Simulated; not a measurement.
# WS2: one atom moved over a plane, part 2 of 2

Aim: for WS2, map the energy of atom 1 (W) over a plane.

DFT PBE+D3(BJ), scalar-relativistic, plane waves, PAW.

**10. Point p = 0.300, q = -0.300**

input.yaml

```yaml
crystal:
  lattice:
    - [1.5790003843, 0.9116362969, 6.16333]
    - [-1.5790003843, 0.9116362969, 6.16333]
    - [0.0, -1.8232725938, 6.16333]
  atoms:
    - { symbol: W, position: [0.0386214388, 0.0386214388, -0.1259178633] }
    - { symbol: S, position: [0.7503, 0.7503, 0.7503] }
    - { symbol: S, position: [0.581, 0.581, 0.581] }
basis:
  ecutwfc: 350.0
kpoints:
  mp_grid: { grid: [12, 12, 12] }
hamiltonian:
  xc: pbe
  dispersion: d3bj
scf:
  occupations: { method: gaussian, width: 0.05 }
output:
  forces: true
  stress: true
  eigenvalues: true
```

Launch:

```bash
> dft run input.yaml --threads 1 --pin off --max-ram 2560MiB --backend cpu --events-out ev --progress --plain --runs-dir out
```

Standard output (excerpt; [...] marks lines left out):

```text
Warning: basis.ecutwfc = 350 eV is below the records' recommended 420 eV, and the density's cutoff is lower with it unless basis.ecutrho_ratio is high enough to keep the records' density cutoff: compare with a run at a higher cutoff
Warning: RAYON_NUM_THREADS=1 ignored (pool sized by the plan → 1); use --threads N
[...]
Pseudopotentials: kind: paw
Pseudopotential: W, paw, valence charge 14, recommended cutoff 420 eV (normal), W.paw
Pseudopotential: S, paw, valence charge 6, recommended cutoff 420 eV (normal), S.paw
Functional definition: PBE
[...]
Crystal: 3 atoms, lattice volume = 53.232 Å³
Basis set: ecut = 350 eV, 793 PW (Γ), FFT grids on a1−a3, a2−a3, a3, exchange–correlation on 40×40×80 points (8 copies of the dense FFT grid, shifted against one another)
Bands: 17, of which v1, the nominal top of the filled ones, is band 13 counted from 1 (12 counted from 0)
Symmetry: 2 space group operations
Space group: Cm (ITA 8), of the structure as read, at distance tolerance 3.8e-5 Å
k-points: 476 of 1728 (time reversal used)
[...]
SCF iter   1: F=—  HF=-12190.390458 eV  |F-HF|=—  |Δ(HF+E_count)|=         —  Δρ=6.60e-3  dr2=1.46e-2  ethr=1.77e-3  ⟨swp⟩=6.0  Hψ=46447  notcnv=0
[...]
SCF iter   7: F=-12190.390211 eV  HF=-12190.390211 eV  |F-HF|=4.92e-8  |Δ(HF+E_count)|=   5.03e-7  Δρ=1.07e-5  dr2=4.32e-8  ethr=3.85e-10  ⟨swp⟩=6.0  Hψ=39938  notcnv=0
[...]
SCF converged after 7 iterations
Free energy (F): -12190.390211 eV
[...]
E sigma→0 (E₀):  -12190.389999 eV
Entropy (-TS):   -0.000425 eV (-0.142 meV/atom)
Fermi energy:    12.038535 eV
[...]
--- Forces (eV/Å), atoms counted from 1 ---
  atom   1  W      0.00000000    -5.94028233     9.22039261
  atom   2  S      0.00000000     1.49108144    -2.09369198
  atom   3  S      0.00000000     4.44919602    -7.12669539
[...]
--- Stress (GPa, compression-positive) ---
       27.329823      -0.000000      -0.000000
       -0.000000       1.069277      -8.491322
       -0.000000      -8.491322      13.788080
  P = ⅓ Tr σ = 14.0624 GPa (140.624 kbar)
--- Band table (eV; the first three rows and the last of 476) ---
  k-point 0: bands = ["-62.7851", "-27.2113", "-27.0829", "-26.8799", "-4.1565", "-1.8385", "3.9361", "6.8955", "7.3086", "9.0158", "9.4114", "11.2362", "11.8936", "12.6046", "13.1002", "13.8588", "16.0953"]
[...]
```

It took 74 s on 1 thread of AMD EPYC, shared host; peak memory 0.65 GiB.

**11. Point p = 0.300, q = 0.000**

input.yaml: that of step 10 with these lines changed.

```diff
@@ -6,3 +6,3 @@
   atoms:
-    - { symbol: W, position: [0.0386214388, 0.0386214388, -0.1259178633] }
+    - { symbol: W, position: [0.054846434, 0.054846434, -0.109692868] }
     - { symbol: S, position: [0.7503, 0.7503, 0.7503] }
```

Launch:

```bash
> dft run input.yaml --threads 1 --pin off --max-ram 2560MiB --backend cpu --events-out ev --progress --plain --runs-dir out
```

Standard output (excerpt; [...] marks lines left out):

```text
[...]
SCF converged after 8 iterations
Free energy (F): -12191.743284 eV
[...]
E sigma→0 (E₀):  -12191.743284 eV
Fermi energy:    12.037546 eV
[...]
--- Forces (eV/Å), atoms counted from 1 ---
  atom   1  W      0.00000000    -5.55984720    -0.64997174
  atom   2  S      0.00000000     2.86818274     1.55762476
  atom   3  S      0.00000000     2.69166910    -0.90764400
[...]
--- Stress (GPa, compression-positive) ---
       11.473177      -0.000000      -0.000000
       -0.000000      -3.425040       0.571492
       -0.000000       0.571492      10.129092
  P = ⅓ Tr σ = 6.0591 GPa (60.591 kbar)
--- Band table (eV; the first three rows and the last of 476) ---
  k-point 0: bands = ["-62.8111", "-27.1770", "-26.9926", "-26.9010", "-3.9573", "-1.9294", "4.0599", "8.0712", "8.1306", "8.6977", "10.0423", "10.4578", "11.1632", "12.4209", "13.3301", "13.7777", "15.5199"]
[...]
```

It took 82 s on 1 thread of AMD EPYC, shared host; peak memory 0.65 GiB.

**12. At p = 0.300, q = 0.300**

input.yaml: that of step 11 with these lines changed.

```diff
@@ -6,3 +6,3 @@
   atoms:
-    - { symbol: W, position: [0.054846434, 0.054846434, -0.109692868] }
+    - { symbol: W, position: [0.0710714293, 0.0710714293, -0.0934678728] }
     - { symbol: S, position: [0.7503, 0.7503, 0.7503] }
```

Launch:

```bash
> dft run input.yaml --threads 1 --pin off --max-ram 2560MiB --backend cpu --events-out ev --progress --plain --runs-dir out
```

Standard output (excerpt; [...] marks lines left out):

```text
[...]
SCF converged after 7 iterations
Free energy (F): -12190.035458 eV
[...]
E sigma→0 (E₀):  -12190.035148 eV
Entropy (-TS):   -0.000619 eV (-0.206 meV/atom)
Fermi energy:    12.039438 eV
[...]
--- Forces (eV/Å), atoms counted from 1 ---
  atom   1  W      0.00000000    -6.05479306   -10.04609833
  atom   2  S      0.00000000     4.66888899     7.86674527
  atom   3  S      0.00000000     1.38591004     2.17923837
[...]
--- Stress (GPa, compression-positive) ---
       31.875094      -0.000000      -0.000000
       -0.000000       2.151963       9.804507
       -0.000000       9.804507      14.255741
  P = ⅓ Tr σ = 16.0943 GPa (160.943 kbar)
--- Band table (eV; the first three rows and the last of 476) ---
  k-point 0: bands = ["-62.7640", "-27.2098", "-27.0965", "-26.8595", "-4.2189", "-1.8147", "3.8961", "6.6795", "7.1216", "8.8696", "9.5045", "11.2989", "12.0294", "12.6942", "13.0115", "13.8883", "16.2715"]
[...]
```

It took 79 s on 1 thread of AMD EPYC, shared host; peak memory 0.65 GiB.

**13. At p = -0.300, q = -0.150**

input.yaml: that of step 12 with these lines changed.

```diff
@@ -6,3 +6,3 @@
   atoms:
-    - { symbol: W, position: [0.0710714293, 0.0710714293, -0.0934678728] }
+    - { symbol: W, position: [-0.0629589316, -0.0629589316, 0.1015803704] }
     - { symbol: S, position: [0.7503, 0.7503, 0.7503] }
```

Launch:

```bash
> dft run input.yaml --threads 1 --pin off --max-ram 2560MiB --backend cpu --events-out ev --progress --plain --runs-dir out
```

Standard output (excerpt; [...] marks lines left out):

```text
Warning: basis.ecutwfc = 350 eV is below the records' recommended 420 eV, and the density's cutoff is lower with it unless basis.ecutrho_ratio is high enough to keep the records' density cutoff: compare with a run at a higher cutoff
Warning: RAYON_NUM_THREADS=1 ignored (pool sized by the plan → 1); use --threads N
[...]
[... 4 set-up lines as earlier in the session ...]
[...]
Crystal: 3 atoms, lattice volume = 53.232 Å³
Basis set: ecut = 350 eV, 793 PW (Γ), FFT grids on a1−a3, a2−a3, a3, exchange–correlation on 40×40×80 points (8 copies of the dense FFT grid, shifted against one another)
Bands: 17, of which v1, the nominal top of the filled ones, is band 13 counted from 1 (12 counted from 0)
[... 2 set-up lines as earlier in the session ...]
k-points: 476 of 1728 (time reversal used)
[...]
SCF iter   1: F=—  HF=-12191.312038 eV  |F-HF|=—  |Δ(HF+E_count)|=         —  Δρ=6.69e-3  dr2=1.82e-2  ethr=1.77e-3  ⟨swp⟩=6.0  Hψ=46378  notcnv=0
[...]
SCF iter   8: F=-12191.310843 eV  HF=-12191.310843 eV  |F-HF|=1.64e-8  |Δ(HF+E_count)|=   1.46e-7  Δρ=7.07e-6  dr2=1.04e-8  ethr=3.85e-10  ⟨swp⟩=6.0  Hψ=38361  notcnv=0
[...]
SCF converged after 8 iterations
Free energy (F): -12191.310843 eV
[...]
E sigma→0 (E₀):  -12191.310843 eV
Fermi energy:    11.935439 eV
[...]
--- Forces (eV/Å), atoms counted from 1 ---
  atom   1  W      0.00000000     7.04227054     5.02926674
  atom   2  S      0.00000000    -2.20198842    -0.62902666
  atom   3  S      0.00000000    -4.84029660    -4.40025293
[...]
--- Stress (GPa, compression-positive) ---
       -1.194374      -0.000000      -0.000000
       -0.000000      16.427492       9.726405
       -0.000000       9.726405      14.422191
  P = ⅓ Tr σ = 9.8851 GPa (98.851 kbar)
--- Band table (eV; the first three rows and the last of 476) ---
  k-point 0: bands = ["-62.7637", "-27.2103", "-26.9517", "-26.8655", "-3.9746", "-1.9198", "4.0556", "7.7256", "7.7811", "8.8320", "9.8001", "10.9955", "11.0292", "12.3129", "13.1411", "14.8472", "15.3038"]
[...]
```

Wall time 82 s (1 thread of AMD EPYC, shared host); peak memory 0.63 GiB.

**14. At p = -0.300, q = 0.150**

input.yaml: that of step 13 with these lines changed.

```diff
@@ -6,3 +6,3 @@
   atoms:
-    - { symbol: W, position: [-0.0629589316, -0.0629589316, 0.1015803704] }
+    - { symbol: W, position: [-0.0467339364, -0.0467339364, 0.1178053656] }
     - { symbol: S, position: [0.7503, 0.7503, 0.7503] }
```

Launch:

```bash
> dft run input.yaml --threads 1 --pin off --max-ram 2560MiB --backend cpu --events-out ev --progress --plain --runs-dir out
```

Standard output (excerpt; [...] marks lines left out):

```text
[...]
SCF converged after 8 iterations
Free energy (F): -12191.100215 eV
[...]
E sigma→0 (E₀):  -12191.100215 eV
Fermi energy:    11.961259 eV
[...]
--- Forces (eV/Å), atoms counted from 1 ---
  atom   1  W      0.00000000     7.28839727    -6.40358307
  atom   2  S      0.00000000    -5.36282396     5.32748924
  atom   3  S      0.00000000    -1.92558557     1.07609786
[...]
--- Stress (GPa, compression-positive) ---
       -0.525896      -0.000000      -0.000000
       -0.000000      18.812437     -12.419347
       -0.000000     -12.419346      15.066083
  P = ⅓ Tr σ = 11.1175 GPa (111.175 kbar)
--- Band table (eV; the first three rows and the last of 476) ---
  k-point 0: bands = ["-62.7608", "-27.2244", "-26.9581", "-26.8657", "-4.0028", "-1.9067", "4.0361", "7.5325", "7.6458", "8.8831", "9.7041", "11.0447", "11.2513", "12.2847", "13.1179", "14.9031", "15.2932"]
[...]
```

Run time: 77 s. Hardware: 1 thread of AMD EPYC, shared host; peak memory 0.65 GiB.

**15. The scan collected**

Energy above the undisturbed cell in eV/cell; points alike by symmetry are filled in, and a dash was not computed:

| p \ q | -0.300 | -0.150 | 0.000 | 0.150 | 0.300 |
| --- | --- | --- | --- | --- | --- |
| -0.300 | 2.495 | 1.330 | 1.005 | 1.541 | 2.895 |
| -0.150 | – | – | – | – | – |
| 0.000 | 1.264 | – | 0.000 | – | 1.593 |
| 0.150 | – | – | – | – | – |
| 0.300 | 2.251 | – | 0.898 | – | 2.606 |

Pressure in GPa:

```csv
p \ q,-0.300,-0.150,0.000,0.150,0.300
-0.300,16.7,9.9,7.9,11.1,19.0
-0.150,–,–,–,–,–
0.000,8.1,–,0.6,–,10.1
0.150,–,–,–,–,–
0.300,14.1,–,6.1,–,16.1
```

Gap on the mesh in eV:

| p \ q | -0.300 | -0.150 | 0.000 | 0.150 | 0.300 |
| --- | --- | --- | --- | --- | --- |
| -0.300 | 0.00 | 0.75 | 0.86 | 0.65 | 0.00 |
| -0.150 | – | – | – | – | – |
| 0.000 | 0.00 | – | 1.02 | – | 0.00 |
| 0.150 | – | – | – | – | – |
| 0.300 | 0.00 | – | 0.76 | – | 0.00 |

Where the gap reads zero, the mesh chosen for the insulator is on the coarse side.

**16. Results**

What follows sums up all 2 parts.

```
                         quantity                                      value
                    highest point  2.895 eV/cell at (p, q) = (-0.300, 0.300)
lowest point away from the origin            0.898 eV/cell at (0.300, 0.000)
```

In words: The settings of these runs were drawn from a wide range and may not be converged. The undisturbed cell is the lowest computed point. The gap on the mesh runs from 0.00 to 1.02 eV over the map. Spin-orbit coupling is left out, which matters for the bands of W. 

Counted by bands, a gap of 0.03 eV stays open on the mesh in one run that reads as metallic: the smearing reaches across it.
